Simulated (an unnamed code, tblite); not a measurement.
# FeCl naphthalocyanine (C48H24ClFeN8): spin states and exact exchange, part 3 of 4

Is the sextet the ground state of FeCl naphthalocyanine (C48H24ClFeN8)? Other spin states are computed and compared level by level.

unnamed code, Gaussian basis; as each input shows. Earlier steps stand in the parts before.

## 12. Relaxing the doublet

Input file in.yaml:

```yaml
crystal:
  periodic: [false, false, false]
  atoms:
    - {symbol: C, position_ang: [0.696609, 8.987326, -0.830296]}
    - {symbol: C, position_ang: [-0.725201, 8.985035, -0.832692]}
    - {symbol: C, position_ang: [-1.422425, 7.800681, -0.649469]}
    - {symbol: C, position_ang: [-0.738040, 6.563678, -0.458919]}
    - {symbol: C, position_ang: [-1.446756, 5.340954, -0.277539]}
    - {symbol: C, position_ang: [-0.722304, 4.173784, -0.102475]}
    - {symbol: C, position_ang: [0.707089, 4.176086, -0.101292]}
    - {symbol: C, position_ang: [1.428309, 5.345474, -0.274417]}
    - {symbol: C, position_ang: [0.716179, 6.566127, -0.456799]}
    - {symbol: C, position_ang: [1.397141, 7.805148, -0.645728]}
    - {symbol: C, position_ang: [1.118457, 2.786517, 0.094738]}
    - {symbol: N, position_ang: [2.387766, 2.399070, 0.137304]}
    - {symbol: C, position_ang: [2.774610, 1.129186, 0.196439]}
    - {symbol: N, position_ang: [1.975508, 0.003473, 0.166764]}
    - {symbol: C, position_ang: [2.779005, -1.120153, 0.193221]}
    - {symbol: N, position_ang: [2.395422, -2.390422, 0.131706]}
    - {symbol: C, position_ang: [1.127504, -2.782567, 0.089437]}
    - {symbol: N, position_ang: [0.002201, -1.992540, 0.204428]}
    - {symbol: C, position_ang: [-1.120438, -2.786643, 0.088329]}
    - {symbol: N, position_ang: [-2.389395, -2.398248, 0.130320]}
    - {symbol: C, position_ang: [-2.776897, -1.129082, 0.192448]}
    - {symbol: N, position_ang: [-1.977356, -0.002850, 0.166841]}
    - {symbol: C, position_ang: [-2.780201, 1.120114, 0.195546]}
    - {symbol: N, position_ang: [-2.397388, 2.391256, 0.135929]}
    - {symbol: C, position_ang: [-1.129364, 2.782857, 0.093782]}
    - {symbol: N, position_ang: [-0.004216, 1.992607, 0.207987]}
    - {symbol: C, position_ang: [-4.182274, 0.707959, 0.257853]}
    - {symbol: C, position_ang: [-5.364473, 1.429145, 0.290015]}
    - {symbol: C, position_ang: [-6.598290, 0.716732, 0.326633]}
    - {symbol: C, position_ang: [-7.851595, 1.397639, 0.364714]}
    - {symbol: C, position_ang: [-9.047833, 0.696710, 0.396946]}
    - {symbol: C, position_ang: [-9.045706, -0.725072, 0.393433]}
    - {symbol: C, position_ang: [-7.847323, -1.422218, 0.357926]}
    - {symbol: C, position_ang: [-6.596103, -0.737406, 0.323373]}
    - {symbol: C, position_ang: [-5.360143, -1.445980, 0.284132]}
    - {symbol: C, position_ang: [-4.180060, -0.721189, 0.255273]}
    - {symbol: C, position_ang: [-0.708635, -4.175884, -0.108634]}
    - {symbol: C, position_ang: [-1.428619, -5.346197, -0.281694]}
    - {symbol: C, position_ang: [-0.715424, -6.566670, -0.460250]}
    - {symbol: C, position_ang: [-1.395418, -7.806643, -0.647012]}
    - {symbol: C, position_ang: [-0.693919, -8.989088, -0.825397]}
    - {symbol: C, position_ang: [0.727935, -8.986369, -0.822725]}
    - {symbol: C, position_ang: [1.424288, -7.801066, -0.643125]}
    - {symbol: C, position_ang: [0.738828, -6.563898, -0.458389]}
    - {symbol: C, position_ang: [1.446352, -5.340279, -0.279073]}
    - {symbol: C, position_ang: [0.720859, -4.173220, -0.107673]}
    - {symbol: C, position_ang: [4.180741, -0.707348, 0.255717]}
    - {symbol: C, position_ang: [5.363335, -1.428089, 0.284511]}
    - {symbol: C, position_ang: [6.596842, -0.715247, 0.322687]}
    - {symbol: C, position_ang: [7.850529, -1.395599, 0.356249]}
    - {symbol: C, position_ang: [9.046362, -0.694110, 0.391347]}
    - {symbol: C, position_ang: [9.043513, 0.727676, 0.395123]}
    - {symbol: C, position_ang: [7.844821, 1.424332, 0.363049]}
    - {symbol: C, position_ang: [6.593954, 0.738929, 0.325970]}
    - {symbol: C, position_ang: [5.357648, 1.446981, 0.290045]}
    - {symbol: C, position_ang: [4.177953, 0.721704, 0.258102]}
    - {symbol: H, position_ang: [1.240524, 9.933160, -0.975114]}
    - {symbol: H, position_ang: [-1.271900, 9.928869, -0.980007]}
    - {symbol: H, position_ang: [-2.523540, 7.796522, -0.650433]}
    - {symbol: H, position_ang: [-2.547022, 5.324729, -0.277740]}
    - {symbol: H, position_ang: [2.528612, 5.332520, -0.272665]}
    - {symbol: H, position_ang: [2.498274, 7.803831, -0.644627]}
    - {symbol: H, position_ang: [-5.351737, 2.529437, 0.286583]}
    - {symbol: H, position_ang: [-7.850886, 2.498791, 0.367317]}
    - {symbol: H, position_ang: [-10.004813, 1.240461, 0.425486]}
    - {symbol: H, position_ang: [-10.001075, -1.271639, 0.418825]}
    - {symbol: H, position_ang: [-7.843034, -2.523360, 0.355018]}
    - {symbol: H, position_ang: [-5.344197, -2.546216, 0.276026]}
    - {symbol: H, position_ang: [-2.528938, -5.334540, -0.281068]}
    - {symbol: H, position_ang: [-2.496549, -7.806366, -0.647584]}
    - {symbol: H, position_ang: [-1.237152, -9.935553, -0.968210]}
    - {symbol: H, position_ang: [1.274987, -9.930640, -0.965082]}
    - {symbol: H, position_ang: [2.525391, -7.795722, -0.641361]}
    - {symbol: H, position_ang: [2.546615, -5.322461, -0.276412]}
    - {symbol: H, position_ang: [5.350805, -2.528359, 0.275565]}
    - {symbol: H, position_ang: [7.850220, -2.496732, 0.353771]}
    - {symbol: H, position_ang: [10.003704, -1.237243, 0.416181]}
    - {symbol: H, position_ang: [9.998680, 1.274662, 0.422287]}
    - {symbol: H, position_ang: [7.839974, 2.525469, 0.365640]}
    - {symbol: H, position_ang: [5.341213, 2.547198, 0.285078]}
    - {symbol: Fe, position_ang: [-0.000542, -0.000771, 0.742787]}
    - {symbol: Cl, position_ang: [0.001423, 0.000950, 2.938116]}
basis:
  gaussian: {orbitals: def2-SVP, fitting: {mean_field: def2-universal-jkfit}}
magnetization: {spin_polarized: true, initial_magnetization: 1}
hamiltonian: {xc: pbe, dispersion: d4}
scf: {lower_state_search: "off"}
output: {orbitals: {seedname: orbitals}}
relax: {f_tol: 0.03, max_steps: 70}
```

On the command line:

```sh
$ dft run in.yaml --threads 11 --pin off --events-out ev --progress --plain --max-ram 174080MiB --backend cuda --devices 0, --max-vram 75GiB
```

The log of the run:

```text
Functional definition: PBE
  name "PBE"
  cite "Perdew, Burke & Ernzerhof, Phys. Rev. Lett. 77, 3865 (1996) doi:10.1103/PhysRevLett.77.3865"
  parent pbe
  parameter kappa = 0.804
  parameter beta = 0.06672455060314922
  exchange = pbe_x(kappa = kappa, mu = beta*pi^2/3)
  correlation = pbe_c(beta = beta)
these checks for a lower state are left out or cut short: stability, starts, cluster_reference, orbital_swaps, neighbouring_geometries, increment
5040 factors; integrals over basis functions are off by at most 2.1e-1 eV
mean field evaluation 1: about -108791.2672 eV, gradient 1.1e2 eV
mean field evaluation 2: about -108281.8646 eV, gradient 3.2e2 eV
mean field evaluation 4: about -108630.9196 eV, gradient 2.1e2 eV
mean field evaluation 8: about -108863.9292 eV, gradient 1.3e0 eV
mean field evaluation 16: about -108864.1753 eV, gradient 4.2e-3 eV
mean field -108864.17534076 eV, -4000.6846529845 hartree, gradient 3.8e-6 eV, S^2 1.602159; 0 other end points of the search recorded, 0 dependent functions left out
the calculation of the forces begins
reference -108864.17546455 eV, -4000.6846575338 hartree; 206, 205 occupied and 747, 748 virtual orbitals, 5040 factors
relax step   1: F+E_penalty+E_count = -108868.56913054 eV  Δ(F+E_penalty+E_count) = +0.000e0 eV  max|allowed force component| = 2.414e0 eV/Å  Δτ_max = 0.0000 Å  (91 SCF iters, accepted)
these checks for a lower state are left out or cut short: stability, starts, cluster_reference, orbital_swaps, neighbouring_geometries, increment
5040 factors; integrals over basis functions are off by at most 2.1e-1 eV
mean field -108864.61150881 eV, -4000.7006818648 hartree, gradient 3.8e-6 eV, S^2 1.390631; 0 other end points of the search recorded, 0 dependent functions left out
the calculation of the forces begins
reference -108864.61163180 eV, -4000.7006863847 hartree; 206, 205 occupied and 747, 748 virtual orbitals, 5040 factors
relax step   2: F+E_penalty+E_count = -108869.03838873 eV  Δ(F+E_penalty+E_count) = -4.693e-1 eV  max|allowed force component| = 9.479e-1 eV/Å  Δτ_max = 0.1988 Å  (57 SCF iters, accepted)
these checks for a lower state are left out or cut short: stability, starts, cluster_reference, orbital_swaps, neighbouring_geometries, increment
5040 factors; integrals over basis functions are off by at most 2.1e-1 eV
mean field evaluation 32: about -108864.7579 eV, gradient 4.7e-1 eV
mean field -108864.73799290 eV, -4000.7053300695 hartree, gradient 9.8e-6 eV, S^2 1.090735; 0 other end points of the search recorded, 0 dependent functions left out
the calculation of the forces begins
reference -108864.73811466 eV, -4000.7053345438 hartree; 206, 205 occupied and 747, 748 virtual orbitals, 5040 factors
relax step   3: F+E_penalty+E_count = -108869.21068080 eV  Δ(F+E_penalty+E_count) = -1.723e-1 eV  max|allowed force component| = 1.704e-1 eV/Å  Δτ_max = 0.1914 Å  (88 SCF iters, accepted)
[... from here on, the SCF cycles and remarks between the steps are left out ...]
relax step   4: F+E_penalty+E_count = -108869.22659689 eV  Δ(F+E_penalty+E_count) = -1.592e-2 eV  max|allowed force component| = 9.092e-2 eV/Å  Δτ_max = 0.0487 Å  (55 SCF iters, accepted)
relax step   5: F+E_penalty+E_count = -108869.23402874 eV  Δ(F+E_penalty+E_count) = -7.432e-3 eV  max|allowed force component| = 6.205e-2 eV/Å  Δτ_max = 0.0528 Å  (51 SCF iters, accepted)
relax step   6: F+E_penalty+E_count = -108869.23719875 eV  Δ(F+E_penalty+E_count) = -3.170e-3 eV  max|allowed force component| = 4.811e-2 eV/Å  Δτ_max = 0.0557 Å  (47 SCF iters, accepted)
relax step   7: F+E_penalty+E_count = -108869.24177348 eV  Δ(F+E_penalty+E_count) = -4.575e-3 eV  max|allowed force component| = 5.498e-2 eV/Å  Δτ_max = 0.1639 Å  (53 SCF iters, accepted)
relax step   8: F+E_penalty+E_count = -108869.24363828 eV  Δ(F+E_penalty+E_count) = -1.865e-3 eV  max|allowed force component| = 3.818e-2 eV/Å  Δτ_max = 0.0648 Å  (45 SCF iters, accepted)
relax step   9: F+E_penalty+E_count = -108869.24586666 eV  Δ(F+E_penalty+E_count) = -2.228e-3 eV  max|allowed force component| = 3.616e-2 eV/Å  Δτ_max = 0.1103 Å  (42 SCF iters, accepted)
relax step  10: F+E_penalty+E_count = -108869.24681313 eV  Δ(F+E_penalty+E_count) = -9.465e-4 eV  max|allowed force component| = 2.459e-2 eV/Å  Δτ_max = 0.0651 Å  (44 SCF iters, accepted)
relax step  11: F+E_penalty+E_count = -108869.24761097 eV  Δ(F+E_penalty+E_count) = -7.978e-4 eV  max|allowed force component| = 2.855e-2 eV/Å  Δτ_max = 0.0772 Å  (45 SCF iters, accepted)
relax step  12: F+E_penalty+E_count = -108869.24826739 eV  Δ(F+E_penalty+E_count) = -6.564e-4 eV  max|allowed force component| = 2.292e-2 eV/Å  Δτ_max = 0.0329 Å  (48 SCF iters, accepted)
these checks for a lower state are left out or cut short: stability, starts, cluster_reference, orbital_swaps, neighbouring_geometries, increment
5040 factors; integrals over basis functions are off by at most 2.1e-1 eV
mean field -108864.76721234 eV, -4000.7064038640 hartree, gradient 2.8e-6 eV, S^2 1.041482; 0 other end points of the search recorded, 0 dependent functions left out
the calculation of the forces begins
reference -108864.76733440 eV, -4000.7064083497 hartree; 206, 205 occupied and 747, 748 virtual orbitals, 5040 factors
relax step  13: F+E_penalty+E_count = -108869.24916559 eV  Δ(F+E_penalty+E_count) = -8.982e-4 eV  max|allowed force component| = 2.253e-2 eV/Å  Δτ_max = 0.0547 Å  (42 SCF iters, accepted)
Total energy: -108869.24928765 eV, -4000.8711170934 hartree
Atom 0 at     0.691203     9.013364    -0.353908 Å, force     0.000449    -0.008742    -0.000829 eV/Å
Atom 1 at    -0.730513     9.009211    -0.304862 Å, force     0.000946    -0.007765    -0.003315 eV/Å
Atom 2 at    -1.425063     7.812159    -0.232080 Å, force     0.002382    -0.002755    -0.000055 eV/Å
Atom 3 at    -0.738730     6.561283    -0.205811 Å, force    -0.002690    -0.001327    -0.002340 eV/Å
Atom 4 at    -1.445016     5.326885    -0.135665 Å, force     0.004441     0.002075     0.001133 eV/Å
Atom 5 at    -0.715649     4.148852    -0.115869 Å, force     0.001168    -0.007090    -0.001932 eV/Å
Atom 6 at     0.707958     4.153718    -0.163851 Å, force     0.011367    -0.000410    -0.014600 eV/Å
Atom 7 at     1.430435     5.335194    -0.232688 Å, force    -0.010242     0.003877     0.005065 eV/Å
Atom 8 at     0.715792     6.565516    -0.255775 Å, force     0.006836    -0.002542     0.002908 eV/Å
Atom 9 at     1.393927     7.819478    -0.328953 Å, force    -0.003558    -0.000370     0.001451 eV/Å
Atom 10 at     1.121533     2.759442    -0.127152 Å, force     0.008125    -0.006160     0.012236 eV/Å
Atom 11 at     2.392862     2.398060    -0.107222 Å, force    -0.006474    -0.012745    -0.001046 eV/Å
Atom 12 at     2.759362     1.128766    -0.061193 Å, force    -0.022526    -0.004059     0.005599 eV/Å
Atom 13 at     1.936914     0.010504    -0.066600 Å, force     0.017504    -0.000405     0.008100 eV/Å
Atom 14 at     2.752838    -1.109345     0.003340 Å, force    -0.001438     0.003433    -0.009612 eV/Å
Atom 15 at     2.383887    -2.378732     0.000261 Å, force    -0.007016     0.005221     0.000514 eV/Å
Atom 16 at     1.117340    -2.750773    -0.057101 Å, force     0.013603    -0.002608    -0.014522 eV/Å
Atom 17 at    -0.005599    -1.935797    -0.077067 Å, force     0.002457    -0.002902     0.007812 eV/Å
Atom 18 at    -1.121941    -2.760307    -0.110252 Å, force    -0.011612     0.014582    -0.001323 eV/Å
Atom 19 at    -2.393151    -2.398120    -0.087359 Å, force     0.008759     0.007470     0.000089 eV/Å
Atom 20 at    -2.759611    -1.128559    -0.043191 Å, force     0.016009    -0.002058     0.005738 eV/Å
Atom 21 at    -1.938341    -0.009950    -0.050363 Å, force    -0.006714     0.001527     0.009722 eV/Å
Atom 22 at    -2.753943     1.110479     0.013943 Å, force    -0.003454     0.005865    -0.005121 eV/Å
Atom 23 at    -2.383784     2.379070     0.008938 Å, force     0.007316    -0.015762    -0.004260 eV/Å
Atom 24 at    -1.116525     2.749439    -0.056014 Å, force    -0.003181     0.004797    -0.002275 eV/Å
Atom 25 at     0.005880     1.934124    -0.089546 Å, force    -0.006635     0.003330    -0.002201 eV/Å
Atom 26 at    -4.151993     0.703983     0.061966 Å, force    -0.003480     0.003362     0.006023 eV/Å
Atom 27 at    -5.330864     1.428437     0.139554 Å, force     0.008353    -0.002584    -0.002732 eV/Å
Atom 28 at    -6.562793     0.716671     0.191347 Å, force    -0.007056    -0.003788    -0.001772 eV/Å
Atom 29 at    -7.813665     1.397293     0.286378 Å, force     0.005621     0.001116    -0.002399 eV/Å
Atom 30 at    -9.008387     0.697181     0.341574 Å, force    -0.001481    -0.002760    -0.002679 eV/Å
Atom 31 at    -9.010174    -0.725057     0.302632 Å, force     0.001579     0.002986    -0.001498 eV/Å
Atom 32 at    -7.816459    -1.422273     0.209376 Å, force     0.005534     0.000599    -0.000189 eV/Å
Atom 33 at    -6.564555    -0.738373     0.151986 Å, force    -0.006547     0.000164     0.001942 eV/Å
Atom 34 at    -5.334192    -1.447563     0.064230 Å, force     0.007182     0.009157    -0.000615 eV/Å
Atom 35 at    -4.154145    -0.720095     0.025400 Å, force    -0.012338    -0.013744    -0.006183 eV/Å
Atom 36 at    -0.708199    -4.154432    -0.154616 Å, force    -0.010330    -0.000684    -0.005573 eV/Å
Atom 37 at    -1.431073    -5.336059    -0.218062 Å, force     0.009022    -0.002108    -0.000589 eV/Å
Atom 38 at    -0.716609    -6.566182    -0.250243 Å, force    -0.005266     0.003792     0.005675 eV/Å
Atom 39 at    -1.395381    -7.820167    -0.316785 Å, force     0.000934     0.002048    -0.001309 eV/Å
Atom 40 at    -0.692848    -9.013817    -0.349263 Å, force     0.003931     0.001634    -0.009756 eV/Å
Atom 41 at     0.729432    -9.009778    -0.316137 Å, force    -0.004725     0.011383     0.009863 eV/Å
Atom 42 at     1.424561    -7.812766    -0.249106 Å, force    -0.000314    -0.000581    -0.004569 eV/Å
Atom 43 at     0.738395    -6.562017    -0.215100 Å, force     0.001608     0.003138     0.001024 eV/Å
Atom 44 at     1.445217    -5.327752    -0.150070 Å, force    -0.003526    -0.002036    -0.003765 eV/Å
Atom 45 at     0.716000    -4.149813    -0.121085 Å, force    -0.002784     0.008167     0.005926 eV/Å
Atom 46 at     4.150907    -0.703066     0.053190 Å, force     0.004150    -0.005169     0.012217 eV/Å
Atom 47 at     5.329337    -1.427529     0.136714 Å, force    -0.008748     0.003902    -0.004618 eV/Å
Atom 48 at     6.561225    -0.715762     0.191699 Å, force     0.006486     0.003897     0.000187 eV/Å
Atom 49 at     7.811427    -1.396312     0.294976 Å, force    -0.006137     0.000048    -0.004520 eV/Å
Atom 50 at     9.005828    -0.696147     0.356717 Å, force     0.001759     0.003800    -0.004394 eV/Å
Atom 51 at     9.007946     0.725972     0.315908 Å, force    -0.003918    -0.002129     0.002505 eV/Å
Atom 52 at     7.814779     1.423123     0.214176 Å, force    -0.002971    -0.002505    -0.003465 eV/Å
Atom 53 at     6.563347     0.739192     0.149644 Å, force     0.005338    -0.000739     0.002943 eV/Å
Atom 54 at     5.333416     1.448271     0.053640 Å, force    -0.006542    -0.010501    -0.001173 eV/Å
Atom 55 at     4.153620     0.720710     0.011501 Å, force     0.012635     0.015427    -0.005644 eV/Å
Atom 56 at     1.232396     9.969498    -0.412758 Å, force     0.000661     0.010338     0.002485 eV/Å
Atom 57 at    -1.279000     9.962502    -0.326206 Å, force    -0.007171     0.017631     0.002590 eV/Å
Atom 58 at    -2.525463     7.807346    -0.194154 Å, force    -0.002387     0.001274     0.000327 eV/Å
Atom 59 at    -2.544346     5.309651    -0.098686 Å, force    -0.004207    -0.000368     0.001934 eV/Å
Atom 60 at     2.529945     5.322504    -0.268356 Å, force     0.001903    -0.003536    -0.001117 eV/Å
Atom 61 at     2.494365     7.819185    -0.366140 Å, force     0.002932    -0.001242    -0.000754 eV/Å
Atom 62 at    -5.314929     2.528124     0.167640 Å, force    -0.002116     0.002176     0.002842 eV/Å
Atom 63 at    -7.810351     2.497965     0.317286 Å, force    -0.001671     0.001134    -0.000233 eV/Å
Atom 64 at    -9.962228     1.240932     0.416584 Å, force    -0.001741     0.001999    -0.000475 eV/Å
Atom 65 at    -9.965021    -1.270368     0.347940 Å, force    -0.000062     0.000226    -0.001325 eV/Å
Atom 66 at    -7.813936    -2.523016     0.180300 Å, force    -0.001044    -0.001017    -0.000327 eV/Å
Atom 67 at    -5.318839    -2.547246     0.035161 Å, force    -0.000131    -0.001994     0.000740 eV/Å
Atom 68 at    -2.530892    -5.323399    -0.242957 Å, force    -0.001628     0.003088     0.000676 eV/Å
Atom 69 at    -2.496148    -7.819987    -0.342979 Å, force    -0.002411     0.001279     0.001109 eV/Å
Atom 70 at    -1.234346    -9.970100    -0.403002 Å, force    -0.001619    -0.009448     0.003621 eV/Å
Atom 71 at     1.277592    -9.963070    -0.342358 Å, force     0.007834    -0.018958    -0.001011 eV/Å
Atom 72 at     2.525308    -7.808028    -0.221810 Å, force     0.001376    -0.000345    -0.000679 eV/Å
Atom 73 at     2.544907    -5.310462    -0.124290 Å, force     0.002918     0.000341     0.004105 eV/Å
Atom 74 at     5.313201    -2.527091     0.167665 Å, force     0.001680    -0.003472     0.004061 eV/Å
Atom 75 at     7.807920    -2.496915     0.327053 Å, force     0.001445    -0.002240     0.001301 eV/Å
Atom 76 at     9.959130    -1.239790     0.438460 Å, force     0.002936    -0.002906    -0.000465 eV/Å
Atom 77 at     9.962412     1.271344     0.367527 Å, force     0.000806     0.000126    -0.003257 eV/Å
Atom 78 at     7.812488     2.523783     0.183748 Å, force     0.001039     0.002603    -0.000481 eV/Å
Atom 79 at     5.318193     2.547879     0.022383 Å, force     0.000439     0.002450     0.000017 eV/Å
Atom 80 at    -0.000418    -0.000907     0.114317 Å, force    -0.005218     0.005194     0.006467 eV/Å
Atom 81 at     0.014897     0.019937     2.284622 Å, force     0.001645    -0.004102     0.000053 eV/Å
Dipole moment:    -0.003888    -0.008012    -0.390151 e Å
Checks for a lower state left out: stability, starts, cluster_reference, orbital_swaps, neighbouring_geometries, increment
```

Wall time 94 s (1 × H100 with 11 threads of AMD EPYC 7R13, shared host); peak host memory 1.6 GiB.

Along the way:

```tsv
step	energy from step 1 (eV)	largest force component (eV/Å)
1	0.0000	2.4145
2	-0.4693	0.9479
3	-0.6416	0.1704
4	-0.6575	0.0909
5	-0.6649	0.0620
6	-0.6681	0.0481
7	-0.6726	0.0550
8	-0.6745	0.0382
9	-0.6767	0.0362
10	-0.6777	0.0246
11	-0.6785	0.0285
12	-0.6791	0.0229
13	-0.6800	0.0225
```

The force was under the threshold of 0.03 eV/Å already at step 10, but the program went on to step 13.

Distances of close pairs at the start and the end, largest changes first:

```tsv
bond	before (Å)	after (Å)	change (Å)
N18–Fe81	2.063	1.944	-0.119
N26–Fe81	2.064	1.946	-0.118
N22–Fe81	2.059	1.945	-0.114
N14–Fe81	2.058	1.946	-0.113
Fe81–Cl82	2.195	2.170	-0.025
C11–N26	1.380	1.388	+0.009
N18–C19	1.380	1.388	+0.008
C13–C56	1.463	1.455	-0.008
```

## 13. Doublet, GFN1-xTB

Tight binding, by tblite at 300 K electronic temperature and without a spin-polarisation term:

```python
tblite.interface.Calculator('GFN1-xTB', numbers, positions, charge=0, uhf=1).singlepoint()
```

Energy -4007.6410 eV.

## 14. Doublet, GFN2-xTB

Tight binding, by tblite at 300 K electronic temperature and without a spin-polarisation term:

```python
tblite.interface.Calculator('GFN2-xTB', numbers, positions, charge=0, uhf=1).singlepoint()
```

Energy -3982.4208 eV.

(Continued in part 4 of 4.)
